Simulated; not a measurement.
# TaN: stress in a strained cell

Aim: deform TaN (zz strain of -2 %) and compute stress, forces and field gradients with LAPW, PAW and all-electron datasets made for the crystal.

Method: DFT PBE, scalar-relativistic.

## Step 1: The structure to begin with

It takes space group P6_3/mmc (No. 194, hexagonal). Conventional cell: a = 3.048 Å, b = 3.048 Å, c = 4.918 Å, α = 90.00°, β = 90.00°, γ = 120.00°. Around Ta (site symmetry -3m) lie 6 N at 2.15 Å and 2 Ta at 2.46 Å. N (site symmetry -6m2) is surrounded by 6 Ta at 2.15 Å.

Coordinates:

```
Ta N
1.0
     3.04800    0.00000    0.00000
    -1.52400    2.63965    0.00000
     0.00000    0.00000    4.91800
Ta N
2 2
Direct
  0.00000 0.00000 0.00000
  0.00000 0.00000 0.50000
  0.33333 0.66667 0.25000
  0.66667 0.33333 0.75000
```

Atoms are numbered in the order of the input: Ta1, Ta2, N3, N4.

## Step 2: The deformed structure

Space group P6_3/mmc before, P6_3/mmc after.

## Step 3: Full-potential LAPW

input.yaml reads:

```yaml
crystal:
  lattice:
    - [3.0480019786, 0.0, 0.0]
    - [-1.5240009893, 2.6396471442, 0.0]
    - [0.0, 0.0, 4.81964]
  atoms:
    - { symbol: Ta, position: [0.0, 0.0, 0.0] }
    - { symbol: Ta, position: [0.0, 0.0, 0.5] }
    - { symbol: "N", position: [0.3333333333, 0.6666666667, 0.25] }
    - { symbol: "N", position: [0.6666666667, 0.3333333333, 0.75] }
kpoints:
  mp_grid: { grid: [9, 9, 5] }
  band_path:
    path:
      - [0.0, 0.0, 0.0]
      - [0.5, 0.0, 0.0]
      - [0.3333333333, 0.3333333333, 0.0]
      - [0.0, 0.0, 0.0]
      - [0.0, 0.0, 0.5]
      - [0.5, 0.0, 0.5]
      - [0.3333333333, 0.3333333333, 0.5]
      - [0.0, 0.0, 0.5]
      - [0.5, 0.0, 0.5]
    npoints: 5
scf:
  occupations: { method: fermi_dirac, width: 0.01 }
hamiltonian:
  xc: pbe
  pseudopotentials: { kind: all_electron, lapw: { basis_error: 0.0005 } }
output:
  forces: true
  stress: true
  eigenvalues: true
```

Run with:

```console
dft run input.yaml --threads 1 --pin off --max-ram 4096MiB --backend cpu --events-out ev --progress --plain --runs-dir out
```

What it wrote (excerpt; [...] marks lines left out):

```text
LAPW: plane waves up to 10.762 Å⁻¹, error target 5.0e-4 eV per atom; small_component_spin mean_spin; N in spheres of 0.928 Å, 7 of its electrons in bands, Dirac shells []; Ta in spheres of 1.205 Å, 45 of its electrons in bands, Dirac shells []
[...]
Pseudopotentials: kind: all_electron
Pseudopotential: Ta, LAPW, valence charge 45, Koelling and Harmon's equation, gaussian nucleus
Pseudopotential: N, LAPW, valence charge 7, Koelling and Harmon's equation, gaussian nucleus
Functional definition: PBE
[...]
Crystal: 4 atoms, lattice volume = 38.777 Å³
Basis set: ecut = 441.244755558436 eV, 809 PW (Γ), exchange–correlation at level 2
Bands: 63, of which v1, the nominal top of the filled ones, is band 52 counted from 1 (51 counted from 0)
Symmetry: 24 space group operations
Space group: P63/mmc (ITA 194), of the structure as read, at distance tolerance 3.4e-5 Å
k-points: 36 of 405
[...]
SCF iter   1: F=—  HF=-852122.141301 eV  |F-HF|=—  |Δ(HF+E_count)|=         —  Δρ=1.33e-1  dr2=7.45e0  ethr=7.16e-3  ⟨swp⟩=2.0  Hψ=14348  notcnv=0
[...]
the basis was enlarged: its passes take 1.8 MiB over the memory plan, 1 of 1 planned eigensolver slots
[...]
SCF iter   9: F=-852118.834259 eV  HF=-852118.834259 eV  |F-HF|=2.75e-8  |Δ(HF+E_count)|=   7.45e-9  Δρ=1.10e-5  dr2=5.73e-8  ethr=6.85e-10  ⟨swp⟩=3.0  Hψ=7059  notcnv=0
[...]
the search or the solves at the SCF's close seem to have found levels that the self-consistency loop had missed (the run counts 1). By its estimate they hold under 1e-12 electrons; where the run keeps them, the occupations were computed again with them
NSCF: frozen V_eff on 41 k-points
SCF converged after 9 iterations
Free energy (F): -852118.834259 eV
[...]
E sigma→0 (E₀):  -852118.833035 eV
Entropy (-TS):   -0.002449 eV (-0.612 meV/atom)
Fermi energy:    29.237740 eV
[...]
--- Forces (eV/Å), atoms counted from 1 ---
  atom   1  Ta     0.00000000    -0.00000000     0.00000000
  atom   2  Ta     0.00000000    -0.00000000    -0.00000000
  atom   3  N     -0.00000000     0.00000000     0.00000000
  atom   4  N      0.00000000     0.00000000     0.00000000
[...]
--- Stress (GPa, compression-positive) ---
       41.423978       0.000000       0.000000
        0.000000      41.423978       0.000000
        0.000000       0.000000     135.887565
  P = ⅓ Tr σ = 72.9118 GPa (729.118 kbar)
--- Band table (eV; the first three rows and the last of 36) ---
[...]
```

Wall time 32 s (1 thread of Intel Xeon 6975P-C (Granite Rapids), shared host); peak memory 0.62 GiB.

Read from it: pressure 72.91 GPa; no gap.

## Step 4: Frozen-core PAW

input.yaml reads:

```yaml
crystal:
  lattice:
    - [3.0480019786, 0.0, 0.0]
    - [-1.5240009893, 2.6396471442, 0.0]
    - [0.0, 0.0, 4.81964]
  atoms:
    - { symbol: Ta, position: [0.0, 0.0, 0.0] }
    - { symbol: Ta, position: [0.0, 0.0, 0.5] }
    - { symbol: "N", position: [0.3333333333, 0.6666666667, 0.25] }
    - { symbol: "N", position: [0.6666666667, 0.3333333333, 0.75] }
kpoints:
  mp_grid: { grid: [9, 9, 5] }
scf:
  occupations: { method: fermi_dirac, width: 0.01 }
hamiltonian:
  xc: pbe
  pseudopotentials: { kind: paw }
output:
  forces: true
  stress: true
  eigenvalues: true
  efg: { contact_densities: true }
```

Run with:

```console
dft run input.yaml --threads 1 --pin off --max-ram 4096MiB --backend cpu --events-out ev --progress --plain --runs-dir out
```

What it wrote (excerpt; [...] marks lines left out):

```text
Ta: output.efg is read without spin–orbit coupling, which moves field gradients at and beside such atoms by some per cent and up to a factor of two; PAW files take it under magnetization.noncollinear and magnetization.spin_orbit
[...]
Pseudopotentials: kind: paw
Pseudopotential: Ta, paw, valence charge 13, recommended cutoff 420 eV (normal)
Pseudopotential: N, paw, valence charge 5, recommended cutoff 420 eV (normal)
[... 1 set-up line as earlier in the session ...]
[...]
Crystal: 4 atoms, lattice volume = 38.777 Å³
Basis set: ecut = 420 eV, 749 PW (Γ), exchange–correlation on 48×48×72 points (8 copies of the dense FFT grid, shifted against one another)
Bands: 22, of which v1, the nominal top of the filled ones, is band 18 counted from 1 (17 counted from 0)
[... 2 set-up lines as earlier in the session ...]
k-points: 36 of 405
[...]
--- Stress (GPa, compression-positive) ---
       41.911266      -0.000000       0.000000
        0.000000      41.911266       0.000000
        0.000000       0.000000     136.844735
  P = ⅓ Tr σ = 73.5558 GPa (735.558 kbar)
--- PAW observables at the nuclei: V_zz in 10²¹ V/m², potentials from the cell's mean, atoms counted from 1 ---
  atom   1  Ta V_zz =   -18.872356   η = 0.0000   by run symmetry: allowed
            electrostatic potential = -14505.329412 V   contact ρ = 8154461.289003 e/Å³
  atom   2  Ta V_zz =   -18.872356   η = 0.0000   by run symmetry: allowed
            electrostatic potential = -14505.329412 V   contact ρ = 8154461.289003 e/Å³
  atom   3  N  V_zz =    +0.588656   η = 0.0000   by run symmetry: allowed
            electrostatic potential = -532.895536 V   contact ρ = 1413.778608 e/Å³
  atom   4  N  V_zz =    +0.588656   η = 0.0000   by run symmetry: allowed
            electrostatic potential = -532.895536 V   contact ρ = 1413.778608 e/Å³
--- Band table (eV; the first three rows and the last of 36) ---
[... band rows left out ...]
[...]
```

Wall time 1.9 s (1 thread of Intel Xeon 6975P-C (Granite Rapids), shared host); peak memory 0.4 GiB.

Read from it: pressure 73.56 GPa; no gap; Vzz Ta1 -18.87 (η = 0.00), N3 0.59 (η = 0.00) (10²¹ V/m²).

## Step 5: All-electron PAW on datasets made for the crystal

Edit input.yaml of step 4 so:

```diff
@@ -16,3 +16,3 @@
   xc: pbe
-  pseudopotentials: { kind: paw }
+  pseudopotentials: { kind: all_electron, datasets: crystal }
 output:
```

Run with:

```console
dft run input.yaml --threads 1 --pin off --max-ram 4096MiB --backend cpu --events-out ev --progress --plain --runs-dir out
```

What it wrote (excerpt; [...] marks lines left out):

```text
[...]
band count auto-derived: 43 (N_el = 64.0; filled up to band 32; 39 by the electrons, moments and atoms)
Ta: output.efg is read without spin–orbit coupling, which moves field gradients at and beside such atoms by some per cent and up to a factor of two; PAW files take it under magnetization.noncollinear and magnetization.spin_orbit
[...]
[... 1 set-up line as earlier in the session ...]
Pseudopotential: Ta, paw, valence charge 27, recommended cutoff 520 eV (normal), Koelling and Harmon's equation, gaussian nucleus
Pseudopotential: N, paw, valence charge 5, recommended cutoff 520 eV (normal), Koelling and Harmon's equation, gaussian nucleus
[... 1 set-up line as earlier in the session ...]
[...]
Crystal: 4 atoms, lattice volume = 38.777 Å³
Basis set: ecut = 520 eV, 1085 PW (Γ), exchange–correlation on 48×48×72 points (8 copies of the dense FFT grid, shifted against one another)
[...]
--- Stress (GPa, compression-positive) ---
       41.422503      -0.000000       0.000000
        0.000000      41.422503       0.000000
        0.000000       0.000000     135.888192
  P = ⅓ Tr σ = 72.9111 GPa (729.111 kbar)
--- PAW observables at the nuclei: V_zz in 10²¹ V/m², potentials from the cell's mean, atoms counted from 1 ---
  atom   1  Ta V_zz =   -18.437391   η = 0.0000   by run symmetry: allowed
            electrostatic potential = -14504.579929 V   contact ρ = 8150600.834654 e/Å³
  atom   2  Ta V_zz =   -18.437391   η = 0.0000   by run symmetry: allowed
            electrostatic potential = -14504.579929 V   contact ρ = 8150600.834654 e/Å³
  atom   3  N  V_zz =    +0.584493   η = 0.0000   by run symmetry: allowed
            electrostatic potential = -532.891136 V   contact ρ = 1414.043506 e/Å³
  atom   4  N  V_zz =    +0.584493   η = 0.0000   by run symmetry: allowed
            electrostatic potential = -532.891136 V   contact ρ = 1414.043506 e/Å³
--- Band table (eV; the first three rows and the last of 36) ---
[...]
```

Wall time 13 s (1 thread of Intel Xeon 6975P-C (Granite Rapids), shared host); peak memory 0.76 GiB.

In short: pressure 72.91 GPa; no gap; Vzz Ta1 -18.44 (η = 0.00), N3 0.58 (η = 0.00) (10²¹ V/m²).

## Step 6: Stress and forces compared

Stress (GPa, compression positive):

```csv
method,xx,yy,zz,yz,xz,xy
LAPW,41.42,41.42,135.89,0.00,0.00,0.00
PAW,41.91,41.91,136.84,0.00,0.00,0.00
crystal datasets,41.42,41.42,135.89,0.00,0.00,0.00
```

| method | pressure (GPa) | Vzz Ta1 (10²¹ V/m²) | Vzz N3 (10²¹ V/m²) | SCF cycles, all passes |
| --- | --- | --- | --- | --- |
| LAPW | 72.91 | – | – | 9 |
| PAW | 73.56 | -18.87 | 0.59 | 6 |
| crystal datasets | 72.91 | -18.44 | 0.58 | 10 |

## Step 7: Results

| quantity | value |
| --- | --- |
| pressure | LAPW 72.91, PAW 73.56, crystal datasets 72.91 GPa |
| largest shear or deviatoric stress (LAPW) | 62.98 GPa |

In words: The largest part of the stress beyond the pressure is 62.98 GPa in size, in the zz component; the atoms are carried along and not relaxed. No run of the undeformed cell stands beside it, so the pressure holds what the given cell had before the change. PAW: stress within 0.96 GPa of LAPW. Crystal datasets: stress within 0.01 GPa of LAPW. Spin-orbit coupling is left out, though the cell holds Ta; in elements this heavy it can shift bands and gaps by tenths of an eV.
